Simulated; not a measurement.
Cd2S: equation of state with LDA

Crystal: Cd2S.

```xyz
3
Lattice="3.9627 0.0000 0.0000 -1.9813 3.4318 0.0000 0.0000 0.0000 5.8092" Properties=species:S:1:pos:R:3 pbc="T T T"
Cd    0.0000    2.2878    5.4183
Cd    1.9813    1.1439    3.3620
S     0.0000    2.2878    2.1245
```

The cell comes from a database or a generator and needn't be the stable form of this composition.

```
Program             : unnamed code
Task                : equation of state
Functional          : LDA
Potentials or basis : all-electron LAPW, scalar-relativistic
Basis error allowed : 0.002 eV/atom
k mesh              : 8 × 8 × 5
Occupations         : fermi-dirac, width 0.05 eV
Spin                : no spin polarisation
```

* Equilibrium volume: 23.61 Å³/atom (rough: see the caveat)
* Bulk modulus at fixed shape and positions: 58 GPa (rough)

Energy against volume, from the lowest point:
```
volume (Å³/atom)  energy (meV/atom)
          24.753               0.00
          25.280               9.58
          25.806              21.99
          26.333              36.90
          26.860              53.97
          27.386              72.97
          27.913              93.63
```

All runs of the series together: 96 s on 2 threads of Intel(R) Xeon(R) Platinum 8375C CPU @ 2.90GHz (Ice Lake), with other jobs on the host.

Caveat: the minimum lies near or beyond the end of the volumes run; the cell was scaled at fixed shape and fractional positions, which overstates the stiffness of a crystal with free parameters, most of all of layers and chains.
